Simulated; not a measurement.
# C2HCl2F3: a spread of methods and bases

Aim: run C2HCl2F3 under a spread of inputs, and see what each costs and gives.

Program: an electronic-structure code, Gaussian basis. Level of theory: the settings change from run to run. These are calculated values, not measurements.

**1. The geometry**

The geometry comes from an earlier relaxation with PBE0-D4 in a triple-zeta def2 set; it is a stationary point, not always the lowest conformer.

SMILES `FC(F)(F)C(Cl)Cl`, 8 atoms, charge 0, spin multiplicity 1.

Atoms are counted from 1 here; the program's logs count them from 0.

Bond lengths: F1–C2 1.332 Å, C2–F3 1.332 Å, C2–F4 1.325 Å, C2–C5 1.533 Å, C5–Cl6 1.757 Å, C5–Cl7 1.757 Å, C5–H8 1.088 Å. Angles: F1–C2–F3 107.8°, F1–C2–F4 108.6°, F1–C2–C5 109.7°, F3–C2–F4 108.6°, F3–C2–C5 109.7°, F4–C2–C5 112.5°, C2–C5–Cl6 110.2°, C2–C5–Cl7 110.2°, C2–C5–H8 107.9°, Cl6–C5–Cl7 112.2°, Cl6–C5–H8 108.1°, Cl7–C5–H8 108.1°.

**2. SVWN5/def2-TZVPP**

This run has atoms shaken by 0.08 Å.

Input file in.yaml:

```yaml
crystal:
  periodic: [false, false, false]
  atoms:
    - {symbol: F, position_ang: [-0.291553, -1.281775, 0.978759]}
    - {symbol: C, position_ang: [0.081559, -0.696889, -0.013263]}
    - {symbol: F, position_ang: [1.507634, -0.924712, -0.107205]}
    - {symbol: F, position_ang: [-0.420670, -1.473726, -1.000975]}
    - {symbol: C, position_ang: [-0.062382, 0.740159, 0.017256]}
    - {symbol: Cl, position_ang: [-1.816002, 1.168063, 0.324876]}
    - {symbol: Cl, position_ang: [0.601031, 1.424009, -1.440249]}
    - {symbol: H, position_ang: [0.408091, 1.136488, 0.730300]}
basis:
  gaussian: {orbitals: def2-TZVPP}
hamiltonian: {xc: {name: SVWN5}}
```

Started as:

```console
$ dft run in.yaml --threads 4 --pin off --events-out ev --progress --plain --max-ram 10444MiB
```

Log:

```text
Functional definition: SVWN5
  name "SVWN5"
  cite "Dirac, Proc. Camb. Phil. Soc. 26, 376 (1930) doi:10.1017/S0305004100016108"
  cite "Slater, Phys. Rev. 81, 385 (1951) doi:10.1103/PhysRev.81.385"
  cite "Vosko, Wilk & Nusair, Can. J. Phys. 58, 1200 (1980) doi:10.1139/p80-159"
  exchange = slater_x
  correlation = vwn5_c
1475 factors; their error is unknown
mean field evaluation 1: about -35134.3688 eV, gradient 5.6e1 eV
mean field evaluation 2: about -35123.1021 eV, gradient 9.0e1 eV
mean field evaluation 4: about -35139.9300 eV, gradient 6.5e0 eV
mean field evaluation 8: about -35139.9858 eV, gradient 4.4e-2 eV
mean field evaluation 16: about -35139.9498 eV, gradient 3.4e-4 eV
mean field -35139.94984345 eV, -1291.3693380332 hartree, gradient 6.2e-5 eV, S^2 0.000000; 0 other end points of the search recorded, 0 dependent functions left out
reference -35139.94987201 eV, -1291.3693390828 hartree; 37, 37 occupied and 216, 216 virtual orbitals, 1475 factors
Total energy: -35139.94987201 eV, -1291.3693390828 hartree
```

Wall time 1.3 s (4 threads of Arm Neoverse V1, shared host).

**3. wB97/6-31G***

This run has atoms shaken by 0.08 Å, a grid of angular degree 11.

Input file in.yaml:

```yaml
crystal:
  periodic: [false, false, false]
  atoms:
    - {symbol: F, position_ang: [-0.238853, -1.351433, 0.975856]}
    - {symbol: C, position_ang: [0.054849, -0.828248, -0.143533]}
    - {symbol: F, position_ang: [1.410614, -0.927641, -0.042658]}
    - {symbol: F, position_ang: [-0.441828, -1.282630, -1.105426]}
    - {symbol: C, position_ang: [-0.228417, 0.804843, 0.230987]}
    - {symbol: Cl, position_ang: [-1.809972, 0.902449, 0.361591]}
    - {symbol: Cl, position_ang: [0.444774, 1.454943, -1.294150]}
    - {symbol: H, position_ang: [0.466835, 1.012393, 0.954647]}
basis:
  gaussian: {orbitals: "6-31G*", final_grid: {core_spheres: 5, valence_spheres: 4, degree: 11}}
hamiltonian: {xc: {name: wB97}}
output: {forces: true}
```

The command is unchanged.

Log:

```text
Functional definition: wB97
  name "wB97"
  cite "Chai & Head-Gordon, J. Chem. Phys. 128, 084106 (2008) doi:10.1063/1.2834918"
  cite "Becke, J. Chem. Phys. 107, 8554 (1997) doi:10.1063/1.475007"
  parameter omega = 0.4/bohr
  parameter cx1 = 1.13116
  parameter cx2 = -2.74915
  parameter cx3 = 12.0900
  parameter cx4 = -5.71642
  parameter css1 = -2.55352
  parameter css2 = 11.8926
  parameter css3 = -26.9452
  parameter css4 = 17.0927
  parameter cos1 = 3.99051
  parameter cos2 = -17.0066
  parameter cos3 = 1.07292
  parameter cos4 = 8.88211
  # The coefficients of nought are those of the uniform gas.
  exchange = spin_sum(e_x_unif_sr(omega)*poly(b97_u_x, 1, cx1, cx2, cx3, cx4)) + exact_x_lr(omega)
  correlation = spin_sum(e_c_pw_same_spin*poly(b97_u_same, 1, css1, css2, css3, css4))
      + integral(e_c_pw_opposite_spin*poly(b97_u_opposite, 1, cos1, cos2, cos3, cos4))
1204 factors; their error is unknown
358 factors; integrals over basis functions are off by at most 8.1e-6 eV
mean field evaluation 1: about -35277.6105 eV, gradient 4.5e1 eV
mean field evaluation 2: about -35278.3896 eV, gradient 4.4e1 eV
mean field evaluation 4: about -35281.1598 eV, gradient 1.3e0 eV
mean field evaluation 8: about -35281.0799 eV, gradient 1.4e-1 eV
mean field evaluation 16: about -35280.9916 eV, gradient 6.6e-4 eV
mean field -35280.99164872 eV, -1296.5525287756 hartree, gradient 3.7e-5 eV, S^2 0.000000; 0 other end points of the search recorded, 0 dependent functions left out
the calculation of the forces begins
reference -35280.99163613 eV, -1296.5525283129 hartree; 37, 37 occupied and 78, 78 virtual orbitals, 1204 factors
Total energy: -35280.99163613 eV, -1296.5525283129 hartree
Atom 0 at    -0.238853    -1.351433     0.975856 Å, force    -3.297118    -3.573708     3.855004 eV/Å
Atom 1 at     0.054849    -0.828248    -0.143533 Å, force     6.464798     8.889877     9.074911 eV/Å
Atom 2 at     1.410614    -0.927641    -0.042658 Å, force     1.327117    -0.175131    -2.154433 eV/Å
Atom 3 at    -0.441828    -1.282630    -1.105426 Å, force    -4.064079    -3.971131    -8.106154 eV/Å
Atom 4 at    -0.228417     0.804843     0.230987 Å, force     3.913037    -4.877228    -6.416959 eV/Å
Atom 5 at    -1.809972     0.902449     0.361591 Å, force    -5.372851     1.436652     1.288595 eV/Å
Atom 6 at     0.444774     1.454943    -1.294150 Å, force    -0.076303     1.393287    -0.217423 eV/Å
Atom 7 at     0.466835     1.012393     0.954647 Å, force     1.105399     0.877382     2.676458 eV/Å
Dipole moment:    -0.128924    -0.082116     0.159676 e Å
```

Wall time 1.1 s (4 threads of Arm Neoverse V1, shared host).

Largest force 14.254 eV/Å, dipole 1.06 D.

**4. rPW86-PBE/aug-cc-pVTZ**

This run has a point charge of 1.00 e beside it.

Input file in.yaml:

```yaml
crystal:
  periodic: [false, false, false]
  atoms:
    - {symbol: F, position_ang: [-0.219016, -1.334750, 1.157113]}
    - {symbol: C, position_ang: [0.179787, -0.765065, 0.020535]}
    - {symbol: F, position_ang: [1.491717, -0.966376, -0.096562]}
    - {symbol: F, position_ang: [-0.430683, -1.366686, -0.989279]}
    - {symbol: C, position_ang: [-0.109666, 0.739518, 0.067645]}
    - {symbol: Cl, position_ang: [-1.826914, 1.018605, 0.310040]}
    - {symbol: Cl, position_ang: [0.490537, 1.517624, -1.388344]}
    - {symbol: H, position_ang: [0.424229, 1.157119, 0.918844]}
basis:
  gaussian: {orbitals: aug-cc-pVTZ, point_charges: [{charge: 1.00, position_ang: [5.603, 0.347, -0.578]}]}
hamiltonian: {xc: {name: rPW86-PBE}}
output: {forces: true}
```

Same command.

Log:

```text
Functional definition: rPW86-PBE
  name "rPW86-PBE"
  cite "Murray, Lee & Langreth, J. Chem. Theory Comput. 5, 2754 (2009) doi:10.1021/ct900365q"
  cite "Perdew, Burke & Ernzerhof, Phys. Rev. Lett. 77, 3865 (1996) doi:10.1103/PhysRevLett.77.3865"
  parent pbe
  exchange = rpw86_x
  correlation = pbe_c
1764 factors; their error is unknown
mean field evaluation 1: about -35323.2994 eV, gradient 5.9e1 eV
mean field evaluation 2: about -35310.6984 eV, gradient 9.6e1 eV
mean field evaluation 4: about -35329.3384 eV, gradient 5.8e0 eV
mean field evaluation 8: about -35329.3878 eV, gradient 3.0e-1 eV
mean field evaluation 16: about -35329.3207 eV, gradient 5.8e-3 eV
mean field -35329.32067028 eV, -1298.3285875592 hartree, gradient 1.7e-5 eV, S^2 0.000000; 0 other end points of the search recorded, 0 dependent functions left out
the calculation of the forces begins
reference -35329.32081553 eV, -1298.3285928970 hartree; 37, 37 occupied and 316, 316 virtual orbitals, 1764 factors
Total energy: -35329.32081553 eV, -1298.3285928970 hartree
Atom 0 at    -0.219016    -1.334750     1.157113 Å, force    -0.266986    -0.520149     1.079041 eV/Å
Atom 1 at     0.179787    -0.765065     0.020535 Å, force    -0.992075     0.771511     0.086837 eV/Å
Atom 2 at     1.491717    -0.966376    -0.096562 Å, force     1.937531    -0.299014    -0.159638 eV/Å
Atom 3 at    -0.430683    -1.366686    -0.989279 Å, force    -0.478647    -0.555847    -0.984074 eV/Å
Atom 4 at    -0.109666     0.739518     0.067645 Å, force     0.036791    -0.048697     0.588667 eV/Å
Atom 5 at    -1.826914     1.018605     0.310040 Å, force    -0.626342     0.143653     0.113062 eV/Å
Atom 6 at     0.490537     1.517624    -1.388344 Å, force     0.418515     0.474312    -0.785980 eV/Å
Atom 7 at     0.424229     1.157119     0.918844 Å, force     0.024640     0.054428     0.080769 eV/Å
Dipole moment:    -0.186382     0.184627     0.191352 e Å
```

Run time: 13 s. Hardware: 4 threads of Arm Neoverse V1, shared host; peak memory 0.78 GiB.

Largest force 1.967 eV/Å, dipole 1.56 D.

**5. BLYP/def2-mTZVP**

This run has charge -1, multiplicity 2, density fitting with def2-universal-jkfit.

Edit in.yaml of step 4 so:

```diff
@@ -12,4 +12,5 @@
 basis:
-  gaussian: {orbitals: aug-cc-pVTZ, point_charges: [{charge: 1.00, position_ang: [5.603, 0.347, -0.578]}]}
-hamiltonian: {xc: {name: rPW86-PBE}}
-output: {forces: true}
+  gaussian: {orbitals: def2-mTZVP, fitting: {mean_field: def2-universal-jkfit}}
+total_charge: -1
+magnetization: {spin_polarized: true, initial_magnetization: 1}
+hamiltonian: {xc: {name: BLYP}}
```

Same command.

Log:

```text
Functional definition: BLYP
  name "BLYP"
  cite "Becke, Phys. Rev. A 38, 3098 (1988) doi:10.1103/PhysRevA.38.3098"
  cite "Lee, Yang & Parr, Phys. Rev. B 37, 785 (1988) doi:10.1103/PhysRevB.37.785"
  parameter beta = 0.0042
  parameter a = 0.04918
  parameter b = 0.132
  parameter c = 0.2533
  parameter d = 0.349
  exchange = b88_x(beta = beta)
  correlation = lyp_c(a = a, b = b, c = c, d = d)
655 factors; integrals over basis functions are off by at most 1.6e0 eV
mean field evaluation 1: about -35283.9475 eV, gradient 2.8e1 eV
mean field evaluation 2: about -35271.6576 eV, gradient 5.2e1 eV
mean field evaluation 4: about -35287.2370 eV, gradient 4.9e0 eV
mean field evaluation 8: about -35287.3093 eV, gradient 2.1e-1 eV
mean field evaluation 16: about -35287.3083 eV, gradient 5.6e-4 eV
mean field evaluation 32: about -35287.0984 eV, gradient 1.2e0 eV
mean field -35287.30825288 eV, -1296.7846596968 hartree, gradient 1.4e-5 eV, S^2 0.751198; 6 other end points of the search recorded, 0 dependent functions left out
reference -35287.30856111 eV, -1296.7846710240 hartree; 38, 37 occupied and 104, 105 virtual orbitals, 655 factors
Total energy: -35287.30856111 eV, -1296.7846710240 hartree
```

Wall time 4.3 s (4 threads of Arm Neoverse V1, shared host).

⟨S²⟩ 0.751.

**6. rPW86-PBE/aug-cc-pVTZ**

Options: charge +1, multiplicity 2, D3(BJ) dispersion.

Edit in.yaml of step 5 so:

```diff
@@ -12,5 +12,6 @@
 basis:
-  gaussian: {orbitals: def2-mTZVP, fitting: {mean_field: def2-universal-jkfit}}
-total_charge: -1
+  gaussian: {orbitals: aug-cc-pVTZ}
+total_charge: 1
 magnetization: {spin_polarized: true, initial_magnetization: 1}
-hamiltonian: {xc: {name: BLYP}}
+hamiltonian: {xc: {name: rPW86-PBE}, dispersion: d3bj}
+output: {forces: true}
```

Launched as before.

Log:

```text
Functional definition: rPW86-PBE
  name "rPW86-PBE"
  cite "Murray, Lee & Langreth, J. Chem. Theory Comput. 5, 2754 (2009) doi:10.1021/ct900365q"
  cite "Perdew, Burke & Ernzerhof, Phys. Rev. Lett. 77, 3865 (1996) doi:10.1103/PhysRevLett.77.3865"
  parent pbe
  exchange = rpw86_x
  correlation = pbe_c
1764 factors; their error is unknown
mean field evaluation 1: about -35302.7631 eV, gradient 6.6e1 eV
mean field evaluation 2: about -35249.8687 eV, gradient 1.3e2 eV
mean field evaluation 4: about -35316.6714 eV, gradient 1.9e1 eV
mean field evaluation 8: about -35318.1952 eV, gradient 1.7e0 eV
mean field evaluation 16: about -35318.1449 eV, gradient 6.6e-2 eV
mean field evaluation 32: about -35318.1449 eV, gradient 1.4e-5 eV
mean field evaluation 64: about -35318.0219 eV, gradient 1.8e0 eV
mean field -35318.14489330 eV, -1297.9178853305 hartree, gradient 4.0e-6 eV, S^2 0.751322; 8 other end points of the search recorded, 0 dependent functions left out
the calculation of the forces begins
reference -35318.14502279 eV, -1297.9178900889 hartree; 37, 36 occupied and 316, 317 virtual orbitals, 1764 factors
Total energy: -35318.35349955 eV, -1297.9255514686 hartree
Atom 0 at    -0.219016    -1.334750     1.157113 Å, force    -0.428998     0.160520     0.740564 eV/Å
Atom 1 at     0.179787    -0.765065     0.020535 Å, force     0.822569    -2.525233     0.380322 eV/Å
Atom 2 at     1.491717    -0.966376    -0.096562 Å, force     0.754702     0.415402    -0.126880 eV/Å
Atom 3 at    -0.430683    -1.366686    -0.989279 Å, force    -0.613071     0.090512    -0.809933 eV/Å
Atom 4 at    -0.109666     0.739518     0.067645 Å, force    -1.037056     1.556022    -0.957894 eV/Å
Atom 5 at    -1.826914     1.018605     0.310040 Å, force    -0.233792     0.003730     0.391789 eV/Å
Atom 6 at     0.490537     1.517624    -1.388344 Å, force     0.423144     0.145140    -0.089601 eV/Å
Atom 7 at     0.424229     1.157119     0.918844 Å, force     0.312502     0.153906     0.471635 eV/Å
Dipole moment:    -0.119722     0.800190     0.071753 e Å
```

It took 93 s on 4 threads of Arm Neoverse V1, shared host; peak memory 2.3 GiB.

Largest force 2.683 eV/Å, ⟨S²⟩ 0.751.

(Continued in part 2 of 2.)
